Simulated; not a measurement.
# Al2Te5: one candidate structure

Aim: relax Al2Te5 from this start, structure listed in a database for this formula (C2/m, No. 12), and see where it ends.

Computed with an electronic-structure code (DFT PBE, scalar-relativistic, plane waves, PAW, unless a step's input says otherwise).

1 further run of the same task is left out (it didn't finish).

**1. The structure to begin with**

Symmetry: C2/m, No. 12, monoclinic system. The conventional cell has a = 14.088 Å, b = 4.189 Å, c = 10.251 Å, α = 90.00°, β = 127.41°, γ = 90.00°. Al (site symmetry m) has 4 Te at 2.57 to 2.69 Å as nearest neighbours. Te (site symmetry m) is surrounded by 1 Al at 2.57 Å. Te (site symmetry 2/m) is surrounded by 4 Te at 3.03 Å. Te (site symmetry m) is surrounded by 3 Al at 2.67 to 2.69 Å.

Structure file:

```xyz
7
Lattice="7.0442 -2.0945 0.0000 7.0442 2.0945 0.0000 -6.2279 0.0000 8.1426" Properties=species:S:1:pos:R:3 pbc="T T T"
Al    1.4947    0.0000    4.8701
Al    6.3657    0.0000    3.2725
Te    2.7501    0.0000    7.1146
Te    5.1103    0.0000    1.0280
Te    0.0000    0.0000    0.0000
Te   -1.1796    0.0000    4.8850
Te    9.0400    0.0000    3.2576
```

**2. A first look at the start**

input.yaml reads:

```yaml
crystal:
  lattice:
    - [7.0441548932, -2.0945444797, 0.0]
    - [7.0441548932, 2.0945444797, 0.0]
    - [-6.227909045, 0.0, 8.1425888418]
  atoms:
    - { symbol: Al, position: [0.37049554, 0.37049554, 0.59810599] }
    - { symbol: Al, position: [0.62950446, 0.62950446, 0.40189401] }
    - { symbol: Te, position: [0.58145532, 0.58145532, 0.87374735] }
    - { symbol: Te, position: [0.41854468, 0.41854468, 0.12625265] }
    - { symbol: Te, position: [0.0, 0.0, 0.0] }
    - { symbol: Te, position: [0.18147808, 0.18147808, 0.59993166] }
    - { symbol: Te, position: [0.81852192, 0.81852192, 0.40006834] }
basis:
  ecutwfc: 420
kpoints:
  mp_grid: { grid: [6, 6, 2] }
hamiltonian:
  xc: pbe
scf:
  occupations: { method: gaussian, width: 0.1 }
  lower_state_search: "off"
output:
  forces: true
  stress: true
  eigenvalues: true
```

Launch:

```sh
$ dft run input.yaml --threads 1 --pin off --max-ram 2560MiB --backend cpu --events-out ev --progress --plain --runs-dir out
```

Log, shortened:

```text
Warning: RAYON_NUM_THREADS=1 ignored (pool sized by the plan → 1); use --threads N
[...]
Pseudopotentials: kind: paw
Pseudopotential: Al, paw, valence charge 3, recommended cutoff 420 eV (normal), Al.paw
Pseudopotential: Te, paw, valence charge 16, recommended cutoff 420 eV (normal), Te.paw
Functional definition: PBE
[...]
Crystal: 7 atoms, lattice volume = 240.276 Å³
Basis set: ecut = 420 eV, 4677 PW (Γ), FFT grids on a1−a2, a2, a1+a3, exchange–correlation on 60×100×120 points (8 copies of the dense FFT grid, shifted against one another)
Bands: 52, of which v1, the nominal top of the filled ones, is band 43 counted from 1 (42 counted from 0)
Symmetry: 4 space group operations
[...]
SCF converged after 7 iterations
Free energy (F): -35977.080176 eV
[...]
E sigma→0 (E₀):  -35977.080176 eV
Fermi energy:    6.687559 eV
[...]
--- Forces (eV/Å), atoms counted from 1 ---
  atom   1  Al    -0.04489758     0.00000000     0.00036411
  atom   2  Al     0.04489758     0.00000000    -0.00036411
  atom   3  Te     0.10518185     0.00000000     0.10952561
  atom   4  Te    -0.10518185     0.00000000    -0.10952561
  atom   5  Te     0.00000000     0.00000000     0.00000000
  atom   6  Te    -0.11961105     0.00000000     0.12288048
  atom   7  Te     0.11961105     0.00000000    -0.12288048
[...]
--- Stress (GPa, compression-positive) ---
        0.907122       0.000000       0.086064
        0.000000       0.659426       0.000000
        0.086065       0.000000       0.822501
  P = ⅓ Tr σ = 0.7963 GPa (7.963 kbar)
--- Band table (eV; the first three rows and the last of 26) ---
[...]
```

Run time: 16 s. Hardware: 1 thread of Intel Xeon Platinum 8375C at 2.90GHz (Ice Lake), shared host; peak memory 0.62 GiB.

Read-out: pressure 0.8 GPa, largest force 0.17 eV/Å, gap on this mesh 0.99 eV. The gap decides the next run's mesh: 8×8×4 points and a smearing of 0.02 eV.

**3. Relaxing cell and atoms**

input.yaml, as its differences from that of step 2:

```diff
@@ -16,3 +16,3 @@
 kpoints:
-  mp_grid: { grid: [6, 6, 2] }
+  mp_grid: { grid: [8, 8, 4] }
 hamiltonian:
@@ -20,4 +20,3 @@
 scf:
-  occupations: { method: gaussian, width: 0.1 }
-  lower_state_search: "off"
+  occupations: { method: gaussian, width: 0.02 }
 output:
@@ -26 +25,6 @@
   eigenvalues: true
+relax:
+  adjacent_minimum: "off"
+  f_tol: 0.01
+  max_steps: 80
+  cell: { stress_tol: 0.05 }
```

Launch:

```sh
$ dft run input.yaml --threads 1 --pin off --max-ram 2560MiB --backend cpu --events-out ev --progress --plain --runs-dir out
```

Log:

```text
Warning: RAYON_NUM_THREADS=1 ignored (pool sized by the plan → 1); use --threads N
basis.fft_grid_basis auto: the FFT boxes are laid along the combinations [[1, -1, 0], [0, 1, 0], [1, 0, 1]] of the cell's own vectors, 4.189, 7.349 and 8.447 Å long. The dense box has 30×50×60 points. Along the cell's own vectors, as sized, it would have 50×50×72, 2.00 times as many. Of the 4 symmetry operations that the crystal satisfies within crystal.symmetry.tolerance (time reversal apart; of a slab, those that keep its plane) the dense box along the cell's own vectors carries 4, and the one as laid loses 2 of those. basis.fft_grid_basis: typed keeps the cell's own vectors: state it where this run's energies or levels are differenced outside the engine with another run's, or held beside a run that keeps those vectors.
Engine: dft, x86_64-unknown-linux-gnu
[... 4 set-up lines as earlier in the session ...]
  parameter kappa = 0.804
  parameter beta = 0.06672455060314922
  exchange = pbe_x(kappa = kappa, mu = beta*pi^2/3)
  correlation = pbe_c(beta = beta)
Crystal: 7 atoms, lattice volume = 240.276 Å³
Basis set: ecut = 420 eV, 4677 PW (Γ), FFT grids on a1−a2, a2, a1+a3, exchange–correlation on 60×100×120 points (8 copies of the dense FFT grid, shifted against one another)
Bands: 52, of which v1, the nominal top of the filled ones, is band 43 counted from 1 (42 counted from 0)
[... 1 set-up line as earlier in the session ...]
Space group: C2/m (ITA 12), of the structure as read, at distance tolerance 6.2e-5 Å
k-points: 78 of 256
Non-local potential: Al, projectors of the file, l = 0: 2, l = 1: 2, l = 2: 1
Non-local potential: Te, projectors of the file, l = 0: 2, l = 1: 2, l = 2: 2, l = 3: 2
PAW form: soft (Blöchl's): semilocal exchange-correlation on the pseudo side does not see the compensation charge
PAW one-centre angular grid: Al, 110 points (default); XC on 64 Gauss nodes
PAW one-centre angular grid: Te, 590 points (default); XC on 64 Gauss nodes
Initial density: superposition of atomic densities (neutral atoms: chi_scale 0, normalization atom), corrected by the library's trained network
Initial wavefunctions: pseudopotential atomic-orbital guess
Functional: x = pbe(κ = 0.804, μ = 0.2195149727645171), c = pbe(β = 0.06672455060314922)
SCF iter   1: F=—  HF=-35977.089674 eV  |F-HF|=—  |Δ(HF+E_count)|=         —  Δρ=1.41e-3  dr2=7.31e-3  ethr=1.77e-3  ⟨swp⟩=8.2  Hψ=17025  notcnv=0  defer=3
preconditioner: auto → Resta (q_TF=auto, 2.299 Å⁻¹)  ε∞=4.1  [insulator: Δε(μ)=0.990 eV  Ē_g=8.101 eV  σ=0.020 eV  W_gap=1.00  n_scr=50 (ndim 8)  ℏωp=14.4 eV  f_vac=0.047  D(μ)=0.00/eV (n_scr^D=0)  ε∞_Penn≈4.1]
SCF iter   2: F=—  HF=-35977.088268 eV  |F-HF|=—  |Δ(HF+E_count)|=   1.41e-3  Δρ=7.62e-4  dr2=1.95e-3  ethr=8.50e-6  ⟨swp⟩=2.4  Hψ=8475  notcnv=0  defer=303
SCF iter   3: F=—  HF=-35977.088970 eV  |F-HF|=—  |Δ(HF+E_count)|=   7.01e-4  Δρ=2.75e-4  dr2=2.59e-4  ethr=2.27e-6  ⟨swp⟩=3.0  Hψ=7388  notcnv=0  defer=303
SCF iter   4: F=—  HF=-35977.089036 eV  |F-HF|=—  |Δ(HF+E_count)|=   6.69e-5  Δρ=1.12e-4  dr2=4.54e-5  ethr=3.02e-7  ⟨swp⟩=2.4  Hψ=5512  notcnv=0  defer=303
SCF iter   5: F=—  HF=-35977.089065 eV  |F-HF|=—  |Δ(HF+E_count)|=   2.88e-5  Δρ=2.26e-5  dr2=1.91e-6  ethr=5.28e-8  ⟨swp⟩=2.0  Hψ=7107  notcnv=0  defer=303
SCF iter   6: F=—  HF=-35977.089067 eV  |F-HF|=—  |Δ(HF+E_count)|=   2.03e-6  Δρ=9.09e-6  dr2=4.26e-7  ethr=2.22e-9  ⟨swp⟩=2.0  Hψ=7107  notcnv=0  defer=303
SCF iter   7: F=-35977.089067 eV  HF=-35977.089067 eV  |F-HF|=2.09e-8  |Δ(HF+E_count)|=   1.60e-7  Δρ=2.68e-6  dr2=2.93e-8  ethr=1.16e-10  ⟨swp⟩=11.8  Hψ=18443  notcnv=0
SCF 1 converged in 7 iterations: F = -35977.089067 eV  dr2 = 2.93e-8
relax step   1: F+E_penalty+E_count = -35977.08906746 eV  Δ(F+E_penalty+E_count) = +0.000e0 eV  max|allowed force component| = 1.253e-1 eV/Å  Δτ_max = 0.0000 Å  P = +0.780 GPa  Ω = 240.276 Å³  (7 SCF iters, dr2 threshold 1.00e-7 eV, accepted)
Crystal: 7 atoms, lattice volume = 247.178 Å³
Basis set: ecut = 420 eV, 4817 PW (Γ), FFT grids on a1−a2, a2, a1+a3, exchange–correlation on 60×100×120 points (8 copies of the dense FFT grid, shifted against one another)
Initial density: handed on by an earlier stage of this run
Initial wavefunctions: those handed on with the density
iter 1 solved again at ethr=9.69e-6 eV; its pass at ethr=3.10e-3 eV (dr2=8.34e-3 eV) is discarded
SCF iter   1: F=—  HF=-35977.097925 eV  |F-HF|=—  |Δ(HF+E_count)|=         —  Δρ=1.26e-3  dr2=8.55e-3  ethr=9.69e-6  ⟨swp⟩=3.4  Hψ=21018  notcnv=0
preconditioner: auto → Resta (q_TF=auto, 2.288 Å⁻¹)  ε∞=4.1  [insulator: Δε(μ)=1.020 eV  Ē_g=7.996 eV  σ=0.020 eV  W_gap=1.00  n_scr=50 (ndim 8)  ℏωp=14.2 eV  f_vac=0.059  D(μ)=0.00/eV (n_scr^D=0)  ε∞_Penn≈4.1]
SCF iter   2: F=—  HF=-35977.096300 eV  |F-HF|=—  |Δ(HF+E_count)|=   1.62e-3  Δρ=6.40e-4  dr2=1.44e-3  ethr=9.69e-6  ⟨swp⟩=2.3  Hψ=5393  notcnv=0
SCF iter   3: F=—  HF=-35977.096195 eV  |F-HF|=—  |Δ(HF+E_count)|=   1.04e-4  Δρ=1.98e-4  dr2=1.37e-4  ethr=1.67e-6  ⟨swp⟩=2.0  Hψ=4934  notcnv=0
SCF iter   4: F=—  HF=-35977.096274 eV  |F-HF|=—  |Δ(HF+E_count)|=   7.87e-5  Δρ=4.13e-5  dr2=7.93e-6  ethr=1.59e-7  ⟨swp⟩=2.0  Hψ=5455  notcnv=0
SCF iter   5: F=—  HF=-35977.096281 eV  |F-HF|=—  |Δ(HF+E_count)|=   7.12e-6  Δρ=1.56e-5  dr2=1.17e-6  ethr=9.22e-9  ⟨swp⟩=2.1  Hψ=6016  notcnv=0
SCF iter   6: F=-35977.096283 eV  HF=-35977.096283 eV  |F-HF|=3.03e-8  |Δ(HF+E_count)|=   1.60e-6  Δρ=5.67e-6  dr2=1.93e-7  ethr=8.14e-10  ⟨swp⟩=8.0  Hψ=17143  notcnv=0
SCF 2 converged in 6 iterations: F = -35977.096283 eV  dr2 = 1.93e-7
relax step   2: F+E_penalty+E_count = -35977.09628288 eV  Δ(F+E_penalty+E_count) = -7.215e-3 eV  max|allowed force component| = 1.761e-1 eV/Å  Δτ_max = 0.0265 Å  P = -0.411 GPa  Ω = 247.178 Å³  energy of the carried Pulay correction = -1.052e-3 eV  (6 SCF iters, dr2 threshold 7.00e-7 eV, accepted)
Crystal: 7 atoms, lattice volume = 249.360 Å³
Basis set: ecut = 420 eV, 4855 PW (Γ), FFT grids on a1−a2, a2, a1+a3, exchange–correlation on 60×100×120 points (8 copies of the dense FFT grid, shifted against one another)
iter 1 solved again at ethr=2.77e-6 eV; its pass at ethr=3.10e-3 eV (dr2=2.38e-3 eV) is discarded
SCF iter   1: F=—  HF=-35977.107041 eV  |F-HF|=—  |Δ(HF+E_count)|=         —  Δρ=1.12e-3  dr2=2.46e-3  ethr=2.77e-6  ⟨swp⟩=2.9  Hψ=20681  notcnv=0
preconditioner: auto → Resta (q_TF=auto, 2.285 Å⁻¹)  ε∞=4.1  [insulator: Δε(μ)=1.013 eV  Ē_g=8.025 eV  σ=0.020 eV  W_gap=1.00  n_scr=50 (ndim 8)  ℏωp=14.1 eV  f_vac=0.071  D(μ)=0.00/eV (n_scr^D=0)  ε∞_Penn≈4.1]
SCF iter   2: F=—  HF=-35977.106707 eV  |F-HF|=—  |Δ(HF+E_count)|=   3.33e-4  Δρ=6.18e-4  dr2=7.17e-4  ethr=2.77e-6  ⟨swp⟩=1.2  Hψ=4069  notcnv=0
SCF iter   3: F=—  HF=-35977.106629 eV  |F-HF|=—  |Δ(HF+E_count)|=   7.83e-5  Δρ=7.50e-5  dr2=1.82e-5  ethr=8.34e-7  ⟨swp⟩=2.0  Hψ=5281  notcnv=0
SCF iter   4: F=—  HF=-35977.106680 eV  |F-HF|=—  |Δ(HF+E_count)|=   5.13e-5  Δρ=2.42e-5  dr2=2.20e-6  ethr=2.12e-8  ⟨swp⟩=2.0  Hψ=7012  notcnv=0
SCF iter   5: F=-35977.106681 eV  HF=-35977.106681 eV  |F-HF|=9.14e-8  |Δ(HF+E_count)|=   1.06e-6  Δρ=6.38e-6  dr2=1.90e-7  ethr=8.14e-10  ⟨swp⟩=8.1  Hψ=17205  notcnv=0
SCF 3 converged in 5 iterations: F = -35977.106681 eV  dr2 = 1.90e-7
relax step   3: F+E_penalty+E_count = -35977.10668137 eV  Δ(F+E_penalty+E_count) = -1.040e-2 eV  max|allowed force component| = 1.628e-2 eV/Å  Δτ_max = 0.0364 Å  P = -0.052 GPa  Ω = 249.360 Å³  energy of the carried Pulay correction = -1.378e-3 eV  (5 SCF iters, dr2 threshold 7.00e-7 eV, accepted)
[... 12 lines left out ...]
relax step   4: F+E_penalty+E_count = -35977.11131507 eV  Δ(F+E_penalty+E_count) = -4.634e-3 eV  max|allowed force component| = 1.446e-2 eV/Å  Δτ_max = 0.0534 Å  P = +0.003 GPa  Ω = 255.736 Å³  energy of the carried Pulay correction = -2.315e-3 eV  (7 SCF iters, dr2 threshold 9.45e-8 eV, accepted)
[... 11 lines left out ...]
relax step   5: F+E_penalty+E_count = -35977.11150743 eV  Δ(F+E_penalty+E_count) = -1.924e-4 eV  max|allowed force component| = 9.014e-3 eV/Å  Δτ_max = 0.0121 Å  P = -0.004 GPa  Ω = 257.058 Å³  energy of the carried Pulay correction = -2.506e-3 eV  (6 SCF iters, dr2 threshold 1.31e-8 eV, accepted)
[... 13 lines left out ...]
relax step   6: F+E_penalty+E_count = -35977.11152454 eV  Δ(F+E_penalty+E_count) = -1.711e-5 eV  max|allowed force component| = 2.210e-3 eV/Å  Δτ_max = 0.0066 Å  P = +0.004 GPa  Ω = 257.646 Å³  energy of the carried Pulay correction = -2.591e-3 eV  (8 SCF iters, accepted)
Basis set: ecut = 420 eV, 5005 PW (Γ), FFT grids on a1−a2, a2, a1+a3, exchange–correlation on 60×108×120 points (8 copies of the dense FFT grid, shifted against one another)
Initial wavefunctions: pseudopotential atomic-orbital guess (no wavefunctions were taken with the density)
iter 1 solved again at ethr=6.35e-7 eV; its pass at ethr=3.10e-3 eV (dr2=5.46e-4 eV) is discarded
SCF iter   1: F=—  HF=-35977.107492 eV  |F-HF|=—  |Δ(HF+E_count)|=         —  Δρ=2.85e-4  dr2=7.03e-6  ethr=6.35e-7  ⟨swp⟩=3.6  Hψ=27616  notcnv=0
preconditioner: auto → Resta (q_TF=auto, 2.272 Å⁻¹)  ε∞=4.0  [insulator: Δε(μ)=1.055 eV  Ē_g=8.025 eV  σ=0.020 eV  W_gap=1.00  n_scr=50 (ndim 8)  ℏωp=13.9 eV  f_vac=0.114  D(μ)=0.00/eV (n_scr^D=0)  ε∞_Penn≈4.0]
SCF iter   2: F=—  HF=-35977.112785 eV  |F-HF|=—  |Δ(HF+E_count)|=   5.29e-3  Δρ=1.44e-4  dr2=1.45e-6  ethr=8.17e-9  ⟨swp⟩=3.1  Hψ=8668  notcnv=0
SCF iter   3: F=—  HF=-35977.114559 eV  |F-HF|=—  |Δ(HF+E_count)|=   1.77e-3  Δρ=2.44e-5  dr2=8.21e-8  ethr=1.69e-9  ⟨swp⟩=2.8  Hψ=7865  notcnv=0
SCF iter   4: F=—  HF=-35977.114609 eV  |F-HF|=—  |Δ(HF+E_count)|=   5.03e-5  Δρ=2.65e-6  dr2=9.76e-9  ethr=9.55e-11  ⟨swp⟩=2.0  Hψ=5460  notcnv=0
SCF iter   5: F=—  HF=-35977.114609 eV  |F-HF|=—  |Δ(HF+E_count)|=   4.45e-7  Δρ=5.33e-7  dr2=1.87e-9  ethr=1.13e-11  ⟨swp⟩=2.0  Hψ=5413  notcnv=0
SCF iter   6: F=—  HF=-35977.114609 eV  |F-HF|=—  |Δ(HF+E_count)|=   5.64e-9  Δρ=1.80e-7  dr2=2.93e-10  ethr=2.17e-12  ⟨swp⟩=2.0  Hψ=5291  notcnv=0
SCF iter   7: F=-35977.114609 eV  HF=-35977.114609 eV  |F-HF|=3.64e-11  |Δ(HF+E_count)|=  4.95e-10  Δρ=5.75e-8  dr2=1.42e-11  ethr=1.00e-12  ⟨swp⟩=5.1  Hψ=13566  notcnv=0
SCF 7 converged in 7 iterations: F = -35977.114609 eV  dr2 = 1.42e-11
relax step   7: F+E_penalty+E_count = -35977.11460943 eV  Δ(F+E_penalty+E_count) = -3.085e-3 eV  max|allowed force component| = 2.112e-3 eV/Å  Δτ_max = 0.0000 Å  P = +0.010 GPa  Ω = 257.646 Å³  stress off target by 2.26e-2 GPa  SCF on the basis re-selected at this cell (its energy is not comparable with the rows above)  (7 SCF iters)
basis re-selected at this cell: Δ(F+E_penalty+E_count) = -3.085e-3 eV, ΔP = +0.006 GPa vs the last step (what re-selecting the basis moved, of the pressure what is left beyond the Pulay correction that the steps carried, after the strain that the cell walked since its last selection, with what the two solves' SCF thresholds leave and, on support functions, any second-order correction that the steps lacked; it is no measure of the basis error at this ecutwfc). The dense FFT grid was sized anew with the basis: this SCF ran on 30×54×60 points, the steps before it on 30×50×60, so part of this shift can come from that change (see relax.cell in the input reference). This SCF's stress stands 2.26e-2 GPa from its target on what of the cell is left free (relax.cell.stress_tol is 5.00e-2 GPa) and its largest allowed force component is 2.11e-3 eV/Å (relax.f_tol is 1.00e-2 eV/Å): within both
SCF converged after 7 iterations
Free energy (F): -35977.114609 eV
Harris-Foulkes:  -35977.114609 eV  (|F-HF|=3.64e-11)
Internal energy: -35977.114609 eV  (E = F + TS)
E sigma→0 (E₀):  -35977.114609 eV
Fermi energy:    5.947715 eV
--- Per-component energies (eV) ---
  E_band       = -1531.206679
  E_kinetic    = 943.522006
  E_local      = -8372.616885  (includes V_loc(G=0)·N_el)
  E_nonlocal   = -1530.416247
  E_hartree    = 4955.072980
  E_xc         = -697.972652
  E_vxc        = -574.405882  (∫ρ·V_xc dr)
  E_paw        = -24246.348741  (= ΣΔE_a)
  E_vpaw       = -1907.434833  (= ΣTr[D̂ρ^β])
  E_aug_tail   = -0.000957  (compensation charges beyond the density's cutoff)
  E_ewald      = -7028.354113
  E_smearing   = -0.000000  (= −TS)
  E_closure    = 0.000000  (closes the sum)
  Σ components = -35977.114609   (vs F -35977.114609, Δ=0.00e0)
--- Forces (eV/Å), atoms counted from 1 ---
  atom   1  Al     0.00178916     0.00000000     0.00139608
  atom   2  Al    -0.00178916    -0.00000000    -0.00139608
  atom   3  Te     0.00211172     0.00000000     0.00006759
  atom   4  Te    -0.00211172    -0.00000000    -0.00006759
  atom   5  Te    -0.00000000     0.00000000     0.00000000
  atom   6  Te     0.00139601     0.00000000    -0.00077009
  atom   7  Te    -0.00139601    -0.00000000     0.00077009
  max |Σ_I F_I| component: 4.34e-19 eV/Å
--- Stress (GPa, compression-positive) ---
        0.020797      -0.000000       0.006234
       -0.000000       0.007635      -0.000000
        0.006235      -0.000000       0.001280
  P = ⅓ Tr σ = 0.0099 GPa (0.099 kbar)
--- Band table (eV; the first three rows and the last of 78) ---
  k-point 0: bands = ["-31.4964", "-31.4934", "-31.2173", "-31.2091", "-31.1207", "-31.0532", "-31.0530", "-31.0434", "-31.0427", "-31.0307", "-31.0300", "-31.0090", "-31.0081", "-31.0033", "-31.0032", "-30.8680", "-30.8667", "-30.8621", "-30.8599", "-30.8596", "-30.8595", "-30.8440", "-30.8433", "-30.8429", "-30.8411", "-6.9447", "-6.2088", "-5.5223", "-5.2852", "-3.5241", "0.2743", "0.4778", "1.9733", "2.5761", "2.9624", "3.0651", "3.4370", "3.7381", "4.0564", "4.1372", "4.7263", "4.8296", "4.8645", "6.8590", "7.1607", "7.4033", "7.5032", "8.4590", "8.6824", "9.7551", "9.9026", "10.0917"]
  k-point 1: bands = ["-31.4964", "-31.4934", "-31.2173", "-31.2091", "-31.1207", "-31.0532", "-31.0530", "-31.0434", "-31.0427", "-31.0307", "-31.0300", "-31.0090", "-31.0081", "-31.0033", "-31.0032", "-30.8680", "-30.8667", "-30.8621", "-30.8599", "-30.8596", "-30.8595", "-30.8440", "-30.8433", "-30.8429", "-30.8411", "-6.8950", "-6.3099", "-5.4819", "-5.2804", "-3.5307", "0.4402", "0.5308", "1.9423", "2.7668", "2.8175", "2.8276", "3.2341", "3.6237", "3.9851", "4.0980", "4.6845", "4.8985", "5.1509", "6.8406", "6.9743", "7.3717", "7.8950", "8.3872", "8.9208", "9.5848", "9.9404", "10.2181"]
  k-point 2: bands = ["-31.4964", "-31.4934", "-31.2173", "-31.2091", "-31.1207", "-31.0532", "-31.0530", "-31.0434", "-31.0427", "-31.0307", "-31.0300", "-31.0090", "-31.0081", "-31.0033", "-31.0032", "-30.8680", "-30.8667", "-30.8621", "-30.8600", "-30.8596", "-30.8595", "-30.8440", "-30.8433", "-30.8429", "-30.8411", "-6.8271", "-6.4228", "-5.4417", "-5.2826", "-3.5364", "0.5764", "0.6684", "1.8919", "2.4244", "2.7620", "3.0625", "3.2447", "3.3374", "3.8342", "4.0584", "4.7312", "4.9293", "5.4203", "6.7291", "6.9075", "7.3415", "8.1785", "8.2720", "9.3141", "9.4403", "10.0509", "10.1950"]
  k-point 77: bands = ["-31.4964", "-31.4934", "-31.2173", "-31.2091", "-31.1207", "-31.0534", "-31.0528", "-31.0435", "-31.0427", "-31.0307", "-31.0300", "-31.0091", "-31.0081", "-31.0034", "-31.0031", "-30.8679", "-30.8667", "-30.8621", "-30.8600", "-30.8595", "-30.8595", "-30.8442", "-30.8433", "-30.8429", "-30.8409", "-6.8977", "-6.1881", "-5.6594", "-5.2830", "-3.4759", "0.1373", "0.6715", "2.4345", "2.5361", "2.9345", "3.0153", "3.4222", "3.5371", "3.9540", "4.2130", "4.6587", "4.8971", "4.9987", "6.4751", "6.9080", "7.2476", "7.7238", "7.7712", "9.1429", "9.5049", "9.7353", "9.9951"]
--- Relaxed structure (6 steps of the walk, 6 accepted, 1 SCFs on fresh bases) ---
  F+E_penalty+E_count = -35977.11460943 eV   max|allowed force component| = 2.112e-3 eV/Å   (the final SCF, on the basis selected at the relaxed cell)
  cell:  # Å, volume = 257.6464 Å³
    - [7.48977278662661, -2.0970867372634108, -0.04965327899010982]
    - [7.48977278662661, 2.0970867372634108, -0.04965327899010982]
    - [-6.679286675497372, 0.0, 8.24607624546015]
  atoms:
    - { symbol: Al, position: [0.36675521070668804, 0.36675521070668804, 0.6005149682843054] }
    - { symbol: Al, position: [0.6332447892933122, 0.6332447892933122, 0.3994850317156949] }
    - { symbol: Te, position: [0.5747657622093955, 0.5747657622093955, 0.876643978677846] }
    - { symbol: Te, position: [0.4252342377906046, 0.4252342377906046, 0.12335602132215426] }
    - { symbol: Te, position: [-7.088386033114408e-20, -7.088386033114408e-20, -6.086949598955205e-20] }
    - { symbol: Te, position: [0.18606348990836635, 0.18606348990836635, 0.5974830327669438] }
    - { symbol: Te, position: [0.8139365100916341, 0.8139365100916341, 0.40251696723305674] }
```

Wall time 6.7 min (1 thread of Intel Xeon Platinum 8375C at 2.90GHz (Ice Lake), shared host); peak memory 0.98 GiB.

The steps of the relaxation:

```csv
step,energy from step 1 (eV/cell),largest force component (eV/Å),pressure (GPa),volume (Å³)
1,0.0000,0.1253,0.78,240.28
2,-0.0072,0.1761,-0.41,247.18
3,-0.0176,0.0163,-0.05,249.36
4,-0.0222,0.0145,0.00,255.74
5,-0.0224,0.0090,0.00,257.06
6,-0.0225,0.0022,0.00,257.65
7,-0.0255,0.0021,0.01,257.65
```

Step 1 is the start. Step 7 repeats the geometry before it on a plane-wave basis chosen anew for that cell, so its energy need not be comparable with the rows above.

Lengths and angles in the start's conventional setting:

|  | before | after | change |
| --- | --- | --- | --- |
| a (Å) | 14.088 | 14.980 | +6.3 % |
| b (Å) | 4.189 | 4.194 | +0.1 % |
| c (Å) | 10.251 | 10.612 | +3.5 % |
| β (°) | 127.41 | 129.39 | +1.6 % |
| volume (Å³/atom) | 34.33 | 36.81 | +7.2 % |
| shortest distance (Å) | 2.572 | 2.590 | +0.7 % |
| space group (0.01 Å) | C2/m | C2/m | same |

The run keeps the 4 symmetry operations of the start, so it could not have lowered the symmetry.

[end of part 1 of 3]
